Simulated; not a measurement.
# C7H14: one molecule under many settings, part 2 of 2

Gaussian basis; the settings change from run to run. Earlier steps stand in the parts before.

**7. B3LYP/ANO-RCC-VTZP**

Set apart from the defaults: charge +1, multiplicity 2, a point charge of -1.00 e beside it.

in.yaml

```yaml
crystal:
  periodic: [false, false, false]
  atoms:
    - {symbol: C, position_ang: [-2.003037, -1.627075, 0.231970]}
    - {symbol: C, position_ang: [-0.604092, -1.115518, -0.044659]}
    - {symbol: C, position_ang: [0.231898, -0.860730, 1.219973]}
    - {symbol: C, position_ang: [1.203938, 0.282435, 0.868449]}
    - {symbol: C, position_ang: [0.906891, 0.663069, -0.591049]}
    - {symbol: C, position_ang: [1.177776, 2.117416, -0.917805]}
    - {symbol: C, position_ang: [-0.538989, 0.218988, -0.777782]}
    - {symbol: H, position_ang: [-1.981422, -2.573255, 0.779564]}
    - {symbol: H, position_ang: [-2.563724, -0.906782, 0.836184]}
    - {symbol: H, position_ang: [-2.560720, -1.792165, -0.693786]}
    - {symbol: H, position_ang: [-0.077698, -1.855274, -0.662010]}
    - {symbol: H, position_ang: [-0.430549, -0.560390, 2.037920]}
    - {symbol: H, position_ang: [0.745431, -1.765385, 1.553383]}
    - {symbol: H, position_ang: [2.251288, 0.005194, 1.007995]}
    - {symbol: H, position_ang: [1.023513, 1.148553, 1.512925]}
    - {symbol: H, position_ang: [1.529485, 0.036969, -1.243593]}
    - {symbol: H, position_ang: [2.224836, 2.378260, -0.741144]}
    - {symbol: H, position_ang: [0.951479, 2.343082, -1.963347]}
    - {symbol: H, position_ang: [0.562597, 2.773171, -0.293460]}
    - {symbol: H, position_ang: [-1.211619, 0.939593, -0.292049]}
    - {symbol: H, position_ang: [-0.837261, 0.149865, -1.827707]}
basis:
  gaussian: {orbitals: ANO-RCC-VTZP, point_charges: [{charge: -1.00, position_ang: [6.104, 0.506, -0.462]}]}
total_charge: 1
magnetization: {spin_polarized: true, initial_magnetization: 1}
hamiltonian: {xc: {name: B3LYP}}
```

On the command line:

```
> dft run in.yaml --threads 2 --pin off --events-out ev --progress --plain --max-ram 32768MiB --backend cuda --devices 0, --max-vram 18GiB
```

What it wrote, shortened:

```text
Functional definition: B3LYP
  name "B3LYP"
  cite "Stephens, Devlin, Chabalowski & Frisch, J. Phys. Chem. 98, 11623 (1994) doi:10.1021/j100096a001"
  cite "Becke, Phys. Rev. A 38, 3098 (1988) doi:10.1103/PhysRevA.38.3098"
  cite "Lee, Yang & Parr, Phys. Rev. B 37, 785 (1988) doi:10.1103/PhysRevB.37.785"
  cite "Vosko, Wilk & Nusair, Can. J. Phys. 58, 1200 (1980) doi:10.1139/p80-159"
[...]
2303 factors; their error is unknown
[...]
mean field -7486.53713714 eV, -275.1251652327 hartree, gradient 9.1e-6 eV, S^2 0.752204; 10 other end points of the search recorded, 0 dependent functions left out
reference -7486.53748064 eV, -275.1251778561 hartree; 28, 27 occupied and 378, 379 virtual orbitals, 2303 factors
Total energy: -7486.53748064 eV, -275.1251778561 hartree
Relativity: scalar
```

Run time: 39 s. Hardware: 1 × H100 (card shared with other runs) with 2 threads of AMD EPYC 7R13, shared host; peak host memory 1.2 GiB.

⟨S²⟩ 0.752.

**8. HSE06/cc-pVTZ-DK**

Set apart from the defaults: unrestricted orbitals, a grid of angular degree 11, D3(BJ) with three-body dispersion.

in.yaml: that of step 7 with these lines changed.

```diff
@@ -25,5 +25,4 @@
 basis:
-  gaussian: {orbitals: ANO-RCC-VTZP, point_charges: [{charge: -1.00, position_ang: [6.104, 0.506, -0.462]}]}
-total_charge: 1
-magnetization: {spin_polarized: true, initial_magnetization: 1}
-hamiltonian: {xc: {name: B3LYP}}
+  gaussian: {orbitals: cc-pVTZ-DK, final_grid: {core_spheres: 5, valence_spheres: 4, degree: 11}}
+magnetization: {spin_polarized: true, initial_magnetization: 0}
+hamiltonian: {xc: {name: HSE06}, dispersion: d3bjatm}
```

Launched as before.

What it wrote, shortened:

```text
Functional definition: HSE06
  name "HSE06"
  cite "Heyd, Scuseria & Ernzerhof, J. Chem. Phys. 118, 8207 (2003) doi:10.1063/1.1564060"
  cite "Krukau, Vydrov, Izmaylov & Scuseria, J. Chem. Phys. 125, 224106 (2006) doi:10.1063/1.2404663"
  cite "Heyd & Scuseria, J. Chem. Phys. 120, 7274 (2004) doi:10.1063/1.1668634"
  cite "Ernzerhof & Perdew, J. Chem. Phys. 109, 3313 (1998) doi:10.1063/1.476928"
  cite "Perdew, Burke & Ernzerhof, Phys. Rev. Lett. 77, 3865 (1996) doi:10.1103/PhysRevLett.77.3865"
  parent pbe
[...]
  # The whole range is PBE's own exchange, as in plane waves. The composition of these papers is wPBEh.
[...]
2058 factors; their error is unknown
143 factors; integrals over basis functions are off by at most 2.6e-7 eV
[...]
mean field -7483.84726161 eV, -275.0263141301 hartree, gradient 5.4e-5 eV, S^2 0.000000; 0 other end points of the search recorded, 0 dependent functions left out
reference -7483.84727481 eV, -275.0263146155 hartree; 28, 28 occupied and 378, 378 virtual orbitals, 2058 factors
Total energy: -7484.16536124 eV, -275.0380040759 hartree
Relativity: scalar
```

Run time: 13 s. Hardware: 1 × H100 (card shared with other runs) with 2 threads of AMD EPYC 7R13, shared host; peak host memory 1.1 GiB.

⟨S²⟩ 0.000.

**9. B97/pcseg-2**

This run has unrestricted orbitals, density fitting with def2-universal-jkfit.

in.yaml: that of step 8 with these lines changed.

```diff
@@ -25,4 +25,5 @@
 basis:
-  gaussian: {orbitals: cc-pVTZ-DK, final_grid: {core_spheres: 5, valence_spheres: 4, degree: 11}}
+  gaussian: {orbitals: pcseg-2, fitting: {mean_field: def2-universal-jkfit}}
 magnetization: {spin_polarized: true, initial_magnetization: 0}
-hamiltonian: {xc: {name: HSE06}, dispersion: d3bjatm}
+hamiltonian: {xc: {name: B97}}
+output: {forces: true}
```

The command is unchanged.

What it wrote, shortened:

```text
Functional definition: B97
  name "B97"
  cite "Becke, J. Chem. Phys. 107, 8554 (1997) doi:10.1063/1.475007"
[...]
      + integral(e_c_pw_opposite_spin*poly(b97_u_opposite, cos0, cos1, cos2))
777 factors; integrals over basis functions are off by at most 1.0e0 eV
[...]
mean field -7488.24826636 eV, -275.1880480717 hartree, gradient 1.6e-5 eV, S^2 0.000000; 0 other end points of the search recorded, 0 dependent functions left out
[...]
reference -7488.24830846 eV, -275.1880496188 hartree; 28, 28 occupied and 378, 378 virtual orbitals, 777 factors
Total energy: -7488.24830846 eV, -275.1880496188 hartree
Atom 0 at    -2.003037    -1.627075     0.231970 Å, force    -0.283345    -0.122910     0.043840 eV/Å
Atom 1 at    -0.604092    -1.115518    -0.044659 Å, force     0.050449    -0.219942    -0.136991 eV/Å
[...]
Atom 11 at    -0.430549    -0.560390     2.037920 Å, force     0.004233    -0.001592     0.027696 eV/Å
Atom 12 at     0.745431    -1.765385     1.553383 Å, force     0.011286    -0.017606     0.016053 eV/Å
Atom 13 at     2.251288     0.005194     1.007995 Å, force     0.023414    -0.003346     0.011683 eV/Å
Atom 14 at     1.023513     1.148553     1.512925 Å, force     0.010305     0.005558     0.025463 eV/Å
Atom 15 at     1.529485     0.036969    -1.243593 Å, force     0.019594     0.000260    -0.016945 eV/Å
Atom 16 at     2.224836     2.378260    -0.741144 Å, force     0.019976     0.020377    -0.004662 eV/Å
Atom 17 at     0.951479     2.343082    -1.963347 Å, force     0.002692     0.019085    -0.020764 eV/Å
Atom 18 at     0.562597     2.773171    -0.293460 Å, force    -0.001090     0.027650    -0.000390 eV/Å
Atom 19 at    -1.211619     0.939593    -0.292049 Å, force    -0.021332     0.014389    -0.012194 eV/Å
Atom 20 at    -0.837261     0.149865    -1.827707 Å, force    -0.012351     0.003430    -0.023008 eV/Å
Dipole moment:     0.022345    -0.026843    -0.025553 e Å
```

Wall time 12 s (1 × H100 (card shared with other runs) with 2 threads of AMD EPYC 7R13, shared host); peak host memory 1 GiB.

Largest force 0.371 eV/Å, dipole 0.21 D, ⟨S²⟩ 0.000.

**10. PBEsol/6-31G***

Set apart from the defaults: unrestricted orbitals, coordinates scaled by 0.96, a point charge of 1.00 e beside it, D3(BJ) with three-body dispersion.

in.yaml

```yaml
crystal:
  periodic: [false, false, false]
  atoms:
    - {symbol: C, position_ang: [-1.922915, -1.561992, 0.222691]}
    - {symbol: C, position_ang: [-0.579929, -1.070898, -0.042872]}
    - {symbol: C, position_ang: [0.222622, -0.826301, 1.171174]}
    - {symbol: C, position_ang: [1.155780, 0.271138, 0.833711]}
    - {symbol: C, position_ang: [0.870615, 0.636546, -0.567407]}
    - {symbol: C, position_ang: [1.130665, 2.032719, -0.881093]}
    - {symbol: C, position_ang: [-0.517430, 0.210228, -0.746670]}
    - {symbol: H, position_ang: [-1.902165, -2.470325, 0.748382]}
    - {symbol: H, position_ang: [-2.461175, -0.870510, 0.802737]}
    - {symbol: H, position_ang: [-2.458292, -1.720479, -0.666035]}
    - {symbol: H, position_ang: [-0.074590, -1.781063, -0.635530]}
    - {symbol: H, position_ang: [-0.413327, -0.537974, 1.956403]}
    - {symbol: H, position_ang: [0.715614, -1.694769, 1.491248]}
    - {symbol: H, position_ang: [2.161236, 0.004987, 0.967675]}
    - {symbol: H, position_ang: [0.982573, 1.102611, 1.452408]}
    - {symbol: H, position_ang: [1.468306, 0.035490, -1.193849]}
    - {symbol: H, position_ang: [2.135842, 2.283130, -0.711498]}
    - {symbol: H, position_ang: [0.913420, 2.249359, -1.884813]}
    - {symbol: H, position_ang: [0.540093, 2.662244, -0.281722]}
    - {symbol: H, position_ang: [-1.163154, 0.902010, -0.280367]}
    - {symbol: H, position_ang: [-0.803770, 0.143870, -1.754598]}
basis:
  gaussian: {orbitals: "6-31G*", point_charges: [{charge: 1.00, position_ang: [6.646, -0.691, -0.820]}]}
magnetization: {spin_polarized: true, initial_magnetization: 0}
hamiltonian: {xc: {name: PBEsol}, dispersion: d3bjatm}
output: {forces: true}
```

On the command line:

```
> dft run in.yaml --threads 2 --pin off --events-out ev --progress --plain --max-ram 32768MiB --backend cpu
```

What it wrote, shortened:

```text
Functional definition: PBEsol
  name "PBEsol"
  cite "Perdew et al., Phys. Rev. Lett. 100, 136406 (2008) doi:10.1103/PhysRevLett.100.136406"
  cite "Perdew, Burke & Ernzerhof, Phys. Rev. Lett. 77, 3865 (1996) doi:10.1103/PhysRevLett.77.3865"
  parent pbesol
[...]
1785 factors; their error is unknown
[...]
mean field -7442.87600869 eV, -273.5206483569 hartree, gradient 2.8e-5 eV, S^2 0.000000; 0 other end points of the search recorded, 0 dependent functions left out
[...]
reference -7442.87603503 eV, -273.5206493247 hartree; 28, 28 occupied and 105, 105 virtual orbitals, 1785 factors
Total energy: -7443.07429579 eV, -273.5279352732 hartree
Atom 0 at    -1.922915    -1.561992     0.222691 Å, force     0.003587    -0.134763    -0.078785 eV/Å
Atom 1 at    -0.579929    -1.070898    -0.042872 Å, force    -0.345237    -0.196820     0.085175 eV/Å
[...]
Atom 11 at    -0.413327    -0.537974     1.956403 Å, force    -1.286684     0.535319     1.648953 eV/Å
Atom 12 at     0.715614    -1.694769     1.491248 Å, force     0.946963    -1.838016     0.769865 eV/Å
Atom 13 at     2.161236     0.004987     0.967675 Å, force     2.198828    -0.480536     0.368851 eV/Å
Atom 14 at     0.982573     1.102611     1.452408 Å, force    -0.273626     1.728628     1.290631 eV/Å
Atom 15 at     1.468306     0.035490    -1.193849 Å, force     1.223077    -1.310511    -1.345672 eV/Å
Atom 16 at     2.135842     2.283130    -0.711498 Å, force     2.097630     0.644571     0.352335 eV/Å
Atom 17 at     0.913420     2.249359    -1.884813 Å, force    -0.441309     0.535669    -2.053385 eV/Å
Atom 18 at     0.540093     2.662244    -0.281722 Å, force    -1.170101     1.332526     1.196074 eV/Å
Atom 19 at    -1.163154     0.902010    -0.280367 Å, force    -1.328072     1.418793     0.911441 eV/Å
Atom 20 at    -0.803770     0.143870    -1.754598 Å, force    -0.669619    -0.066897    -2.078428 eV/Å
Dipole moment:    -0.189238    -0.013049     0.000919 e Å
```

Wall time 5.5 s (2 threads of AMD EPYC 7R13, shared host).

Largest force 2.281 eV/Å, dipole 0.91 D, ⟨S²⟩ 0.000.

**11. All runs side by side**

| level | charge | multiplicity | geometry | functions | energy (eV) | time |
| --- | --- | --- | --- | --- | --- | --- |
| LC-wPBE/aug-pcseg-2 | 0 | 3 | relaxed | 644 | -7478.295 | 38 s |
| r2SCAN/cc-pVTZ | 1 | 2 | relaxed | 406 | -7473.793 | 33 s |
| BHLYP/aug-cc-pVTZ | 1 | 2 | relaxed | 644 | -7475.633 | 25 s |
| B2PLYP/aug-pcseg-2 | 0 | 1 | relaxed | 644 | -7483.411 | 28 s |
| BHLYP/6-31++G** | 0 | 1 | relaxed | 217 | -7484.394 | 16 s |
| B3LYP/ANO-RCC-VTZP | 1 | 2 | relaxed, point charge | 406 | -7486.537 | 39 s |
| HSE06/cc-pVTZ-DK | 0 | 1 | relaxed | 406 | -7484.165 | 13 s |
| B97/pcseg-2 | 0 | 1 | relaxed | 406 | -7488.248 | 12 s |
| PBEsol/6-31G* | 0 | 1 | scaled, point charge | 133 | -7443.074 | 5.5 s |

**12. Results**

This closing draws on all 2 parts.

```
                                         quantity                     value
                                             runs                         9
                                         quickest      PBEsol/6-31G*, 5.5 s
                                          slowest  B3LYP/ANO-RCC-VTZP, 39 s
spread of total energies, same state and geometry                    4.8 eV
                  dipole, same state and geometry            0.19 to 0.21 D
```

In words: B3LYP/ANO-RCC-VTZP took 7 times as long as PBEsol/6-31G*. The jobs differ in tasks and options as well as level. The totals spread over 5 eV; they can't be compared across methods or bases. At the PBE0-D4/def2-TZVP geometry and in the same state, the sound runs without point charges leave forces up to 0.37 eV/Å (B97/pcseg-2).
